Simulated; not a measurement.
# C₄H₆F₄: a spread of methods and bases, part 2 of 2

Gaussian basis; the settings change from run to run. Earlier steps stand in the parts before.

## 7. LC-wPBE/def2-SVPD

Set apart from the defaults: a grid of angular degree 11, relativity set to none.

The input, in.yaml:

```yaml
crystal:
  periodic: [false, false, false]
  atoms:
    - {symbol: F, position_ang: [-2.037479, -0.086939, 1.212151]}
    - {symbol: C, position_ang: [-0.809263, -0.665923, 0.987120]}
    - {symbol: C, position_ang: [-0.205304, -0.123049, -0.289250]}
    - {symbol: F, position_ang: [-1.001385, -0.519821, -1.355238]}
    - {symbol: C, position_ang: [-0.213007, 1.398569, -0.331268]}
    - {symbol: F, position_ang: [0.521338, 1.898973, 0.722885]}
    - {symbol: C, position_ang: [1.196555, -0.647060, -0.502760]}
    - {symbol: F, position_ang: [1.262707, -2.003276, -0.270031]}
    - {symbol: H, position_ang: [-0.942857, -1.745127, 0.899427]}
    - {symbol: H, position_ang: [-0.157338, -0.438935, 1.834761]}
    - {symbol: H, position_ang: [-1.240296, 1.756508, -0.251528]}
    - {symbol: H, position_ang: [0.231053, 1.751345, -1.266347]}
    - {symbol: H, position_ang: [1.493313, -0.460088, -1.538433]}
    - {symbol: H, position_ang: [1.889064, -0.144377, 0.177412]}
basis:
  gaussian: {orbitals: def2-SVPD, final_grid: {core_spheres: 5, valence_spheres: 4, degree: 11}}
hamiltonian: {xc: {name: LC-wPBE}, pseudopotentials: {relativity: none}}
output: {forces: true}
```

Launch:

```
dft run in.yaml --threads 2 --pin off --events-out ev --progress --plain --max-ram 32768MiB --backend cpu
```

The program printed, shortened:

```text
Functional definition: LC-wPBE
  name "LC-wPBE"
  cite "Vydrov & Scuseria, J. Chem. Phys. 125, 234109 (2006) doi:10.1063/1.2409292"
  cite "Heyd & Scuseria, J. Chem. Phys. 120, 7274 (2004) doi:10.1063/1.1668634"
  cite "Ernzerhof & Perdew, J. Chem. Phys. 109, 3313 (1998) doi:10.1063/1.476928"
  cite "Perdew, Burke & Ernzerhof, Phys. Rev. Lett. 77, 3865 (1996) doi:10.1103/PhysRevLett.77.3865"
  parent pbe
[...]
1800 factors; their error is unknown
831 factors; integrals over basis functions are off by at most 4.0e-5 eV
[...]
mean field -15094.55299643 eV, -554.7145911632 hartree, gradient 4.3e-5 eV, S^2 0.000000; 0 other end points of the search recorded, 0 dependent functions left out
[...]
reference -15094.55299644 eV, -554.7145911635 hartree; 33, 33 occupied and 187, 187 virtual orbitals, 1800 factors
Total energy: -15094.55299644 eV, -554.7145911635 hartree
[...]
Atom 4 at    -0.213007     1.398569    -0.331268 Å, force     0.063630     0.014962     0.033047 eV/Å
Atom 5 at     0.521338     1.898973     0.722885 Å, force     0.065935    -0.016306     0.067113 eV/Å
Atom 6 at     1.196555    -0.647060    -0.502760 Å, force    -0.089356    -0.056689     0.044153 eV/Å
Atom 7 at     1.262707    -2.003276    -0.270031 Å, force    -0.034398    -0.123952     0.015451 eV/Å
Atom 8 at    -0.942857    -1.745127     0.899427 Å, force    -0.009970    -0.245344     0.018876 eV/Å
Atom 9 at    -0.157338    -0.438935     1.834761 Å, force     0.115957     0.050771     0.107115 eV/Å
Atom 10 at    -1.240296     1.756508    -0.251528 Å, force    -0.209796     0.025653     0.064333 eV/Å
Atom 11 at     0.231053     1.751345    -1.266347 Å, force     0.064720     0.045313    -0.179618 eV/Å
Atom 12 at     1.493313    -0.460088    -1.538433 Å, force     0.101330     0.039182    -0.191202 eV/Å
Atom 13 at     1.889064    -0.144377     0.177412 Å, force     0.075383     0.135877     0.115303 eV/Å
Dipole moment:     0.331350     0.187745    -0.103148 e Å
```

Wall time 4.3 s (2 threads of AMD EPYC 7R13, shared host).

Largest force 0.246 eV/Å, dipole 1.90 D.

## 8. B2GP-PLYP/def2-TZVPD

Options: unrestricted orbitals, finite nuclei.

Edit in.yaml of step 7 so:

```diff
@@ -18,4 +18,5 @@
 basis:
-  gaussian: {orbitals: def2-SVPD, final_grid: {core_spheres: 5, valence_spheres: 4, degree: 11}}
-hamiltonian: {xc: {name: LC-wPBE}, pseudopotentials: {relativity: none}}
+  gaussian: {orbitals: def2-TZVPD, nuclear_model: gaussian}
+magnetization: {spin_polarized: true, initial_magnetization: 0}
+hamiltonian: {xc: {name: B2GP-PLYP}}
 output: {forces: true}
```

Launch:

```
dft run in.yaml --threads 2 --pin off --events-out ev --progress --plain --max-ram 32768MiB --backend cuda --devices 0, --max-vram 18GiB
```

The program printed, shortened:

```text
Functional definition: B2GP-PLYP
  name "B2GP-PLYP"
  cite "Karton, Tarnopolsky, Lamère, Schatz & Martin, J. Phys. Chem. A 112, 12868 (2008) doi:10.1021/jp801805p"
  cite "Becke, Phys. Rev. A 38, 3098 (1988) doi:10.1103/PhysRevA.38.3098"
  cite "Lee, Yang & Parr, Phys. Rev. B 37, 785 (1988) doi:10.1103/PhysRevB.37.785"
[...]
2441 factors; integrals over basis functions are off by at most 1.0e-3 eV
[...]
mean field -15088.87228039 eV, -554.5058286995 hartree, gradient 2.1e-6 eV, S^2 0.000000; 0 other end points of the search recorded, 0 dependent functions left out
8 core orbitals not correlated: weight in the atoms' cores, before any rotation towards them, 1.000 or more for the frozen orbitals, at most 0.000 for the correlated occupied ones
reference -15088.87242832 eV, -554.5058341357 hartree; 25, 25 occupied and 329, 329 virtual orbitals, 2441 factors
[...]
Atom 4 at    -0.213007     1.398569    -0.331268 Å, force    -0.236710     0.027894    -0.327857 eV/Å
Atom 5 at     0.521338     1.898973     0.722885 Å, force     0.121013     0.068704     0.174573 eV/Å
Atom 6 at     1.196555    -0.647060    -0.502760 Å, force     0.152240     0.336596    -0.107865 eV/Å
Atom 7 at     1.262707    -2.003276    -0.270031 Å, force     0.000811    -0.216043     0.035748 eV/Å
Atom 8 at    -0.942857    -1.745127     0.899427 Å, force    -0.001629     0.140769     0.017764 eV/Å
Atom 9 at    -0.157338    -0.438935     1.834761 Å, force    -0.092968    -0.018821    -0.097523 eV/Å
Atom 10 at    -1.240296     1.756508    -0.251528 Å, force     0.140192    -0.033412    -0.004141 eV/Å
Atom 11 at     0.231053     1.751345    -1.266347 Å, force    -0.049329    -0.036703     0.123139 eV/Å
Atom 12 at     1.493313    -0.460088    -1.538433 Å, force    -0.030989    -0.037370     0.128065 eV/Å
Atom 13 at     1.889064    -0.144377     0.177412 Å, force    -0.081624    -0.085066    -0.078092 eV/Å
Dipole moment:     0.319085     0.179857    -0.095941 e Å
```

Run time: 28 s. Hardware: 1 × H100 (card shared with other runs) with 2 threads of AMD EPYC 7R13, shared host; peak host memory 2.8 GiB.

Largest force 0.405 eV/Å, dipole 1.82 D, ⟨S²⟩ 0.000.

## 9. SPW92/def2-mTZVPP

Options: atoms shaken by 0.15 Å, density fitting with cc-pVTZ-jkfit.

The input, in.yaml:

```yaml
crystal:
  periodic: [false, false, false]
  atoms:
    - {symbol: F, position_ang: [-2.044407, -0.250196, 1.189843]}
    - {symbol: C, position_ang: [-0.930159, -0.780120, 1.128464]}
    - {symbol: C, position_ang: [-0.162193, -0.252444, -0.216558]}
    - {symbol: F, position_ang: [-0.908427, -0.544822, -1.429811]}
    - {symbol: C, position_ang: [-0.361205, 1.421952, -0.302956]}
    - {symbol: F, position_ang: [0.459801, 2.000989, 0.672478]}
    - {symbol: C, position_ang: [1.168958, -0.721089, -0.477628]}
    - {symbol: F, position_ang: [1.307471, -1.977192, -0.311726]}
    - {symbol: H, position_ang: [-1.035087, -1.558469, 1.030466]}
    - {symbol: H, position_ang: [-0.203472, -0.556632, 1.883249]}
    - {symbol: H, position_ang: [-1.127103, 1.713874, -0.282980]}
    - {symbol: H, position_ang: [0.177410, 1.774192, -1.328473]}
    - {symbol: H, position_ang: [1.699948, -0.771482, -1.680055]}
    - {symbol: H, position_ang: [2.185551, -0.213598, 0.171912]}
basis:
  gaussian: {orbitals: def2-mTZVPP, fitting: {mean_field: cc-pVTZ-jkfit}}
hamiltonian: {xc: {name: SPW92}}
```

Launch:

```
dft run in.yaml --threads 2 --pin off --events-out ev --progress --plain --max-ram 32768MiB --backend cpu
```

The program printed:

```text
Functional definition: SPW92
  name "SPW92"
  cite "Dirac, Proc. Camb. Phil. Soc. 26, 376 (1930) doi:10.1017/S0305004100016108"
  cite "Slater, Phys. Rev. 81, 385 (1951) doi:10.1103/PhysRev.81.385"
  cite "Perdew & Wang, Phys. Rev. B 45, 13244 (1992) doi:10.1103/PhysRevB.45.13244"
  exchange = slater_x
  correlation = pw_c
812 factors; integrals over basis functions are off by at most 2.2e-1 eV
mean field evaluation 1: about -14992.0404 eV, gradient 6.9e1 eV
mean field evaluation 2: about -14982.8578 eV, gradient 9.1e1 eV
mean field evaluation 4: about -15002.1772 eV, gradient 7.6e0 eV
mean field evaluation 8: about -15002.2858 eV, gradient 1.9e-1 eV
mean field evaluation 16: about -15002.2859 eV, gradient 7.2e-5 eV
mean field -15002.28590812 eV, -551.3238382088 hartree, gradient 7.2e-5 eV, S^2 0.000000; 0 other end points of the search recorded, 0 dependent functions left out
reference -15002.28593753 eV, -551.3238392896 hartree; 33, 33 occupied and 169, 169 virtual orbitals, 812 factors
Total energy: -15002.28593753 eV, -551.3238392896 hartree
```

Wall time 1.4 s (2 threads of AMD EPYC 7R13, shared host).

## 10. wB97M-V/STO-3G

Set apart from the defaults: atoms shaken by 0.08 Å, finite nuclei.

The input, in.yaml:

```yaml
crystal:
  periodic: [false, false, false]
  atoms:
    - {symbol: F, position_ang: [-2.108258, -0.095422, 1.201895]}
    - {symbol: C, position_ang: [-1.019186, -0.628397, 0.834326]}
    - {symbol: C, position_ang: [-0.057784, -0.194169, -0.297874]}
    - {symbol: F, position_ang: [-0.942336, -0.588655, -1.303285]}
    - {symbol: C, position_ang: [-0.327054, 1.350511, -0.407881]}
    - {symbol: F, position_ang: [0.514608, 1.828026, 0.705486]}
    - {symbol: C, position_ang: [1.267148, -0.589093, -0.500496]}
    - {symbol: F, position_ang: [1.257128, -1.915817, -0.166379]}
    - {symbol: H, position_ang: [-0.813179, -1.811139, 0.982807]}
    - {symbol: H, position_ang: [-0.197611, -0.287477, 1.821668]}
    - {symbol: H, position_ang: [-1.227881, 1.803545, -0.286794]}
    - {symbol: H, position_ang: [0.066376, 1.654947, -1.119661]}
    - {symbol: H, position_ang: [1.556032, -0.401816, -1.405438]}
    - {symbol: H, position_ang: [1.984129, -0.186323, 0.190735]}
basis:
  gaussian: {orbitals: STO-3G, nuclear_model: gaussian}
hamiltonian: {xc: {name: wB97M-V}}
```

The command is unchanged.

The program printed, shortened:

```text
Functional definition: wB97M-V
  name "wB97M-V"
  cite "Mardirossian & Head-Gordon, J. Chem. Phys. 144, 214110 (2016) doi:10.1063/1.4952647"
  cite "Becke, J. Chem. Phys. 107, 8554 (1997) doi:10.1063/1.475007"
  cite "Vydrov & Van Voorhis, J. Chem. Phys. 133, 244103 (2010) doi:10.1063/1.3521275"
  # Of w^i u^j: cxij and so on, Table III.
[...]
  gx(w, u) = 1 - cx + cx01*u + cx10*w
  gss(w, u) = css00 + css04*u^4 + css10*w + css20*w^2 + css43*w^4*u^3
  gos(w, u) = cos00 + cos10*w + (cos20 + cos21*u)*w^2 + (cos60 + cos61*u)*w^6
[...]
      + integral(e_c_pw_mod_opposite_spin*gos(b97_w_opposite, b97_u_opposite)) + vv10(b, c)
677 factors; integrals over basis functions are off by at most 3.5e-5 eV
202 factors; integrals over basis functions are off by at most 1.0e-6 eV
[...]
mean field -14896.69448202 eV, -547.4434248722 hartree, gradient 5.1e-5 eV, S^2 0.000000; 0 other end points of the search recorded, 0 dependent functions left out
reference -14896.69450680 eV, -547.4434257825 hartree; 33, 33 occupied and 13, 13 virtual orbitals, 677 factors
Total energy: -14896.69450680 eV, -547.4434257825 hartree
```

Run time: 3.8 s. Hardware: 2 threads of AMD EPYC 7R13, shared host.

## 11. All runs side by side

| level | charge | multiplicity | geometry | functions | energy (eV) | time |
| --- | --- | --- | --- | --- | --- | --- |
| RPA/aug-cc-pVTZ | 0 | 1 | relaxed | 506 | -15106.087 | 27 s |
| BHLYP/cc-pVTZ-DK | 0 | 1 | relaxed | 324 | -15123.564 | 10 s |
| wB97/def2-TZVPP | 0 | 1 | relaxed | 332 | -15117.330 | 21 s |
| LC-wPBE/cc-pVDZ | 0 | 1 | relaxed | 142 | -15104.913 | 4.4 s |
| wB97M-V/def2-mTZVPP | 0 | 1 | relaxed | 202 | -15114.461 | 12 s |
| LC-wPBE/def2-SVPD | 0 | 1 | relaxed | 220 | -15094.553 | 4.3 s |
| B2GP-PLYP/def2-TZVPD | 0 | 1 | relaxed | 362 | -15107.311 | 28 s |
| SPW92/def2-mTZVPP | 0 | 1 | shaken | 202 | -15002.286 | 1.4 s |
| wB97M-V/STO-3G | 0 | 1 | shaken | 46 | -14896.695 | 3.8 s |

## 12. Summary of results

This closing draws on all 2 parts.

| quantity | value |
| --- | --- |
| runs | 9 |
| quickest | SPW92/def2-mTZVPP, 1.4 s |
| slowest | B2GP-PLYP/def2-TZVPD, 28 s |
| spread of total energies, same state and geometry | 29.0 eV |
| dipole, same state and geometry | 1.79 to 1.90 D |

B2GP-PLYP/def2-TZVPD took 20 times as long as SPW92/def2-mTZVPP. The jobs differ in tasks and options as well as level. The totals spread over 29 eV; they can't be compared across methods or bases. At the PBE0-D4/def2-TZVP geometry and in the same state, runs without warnings or point charges leave forces up to 0.43 eV/Å (wB97/def2-TZVPP). At that geometry and state the dipole changes by 6 % between the lowest and highest value.
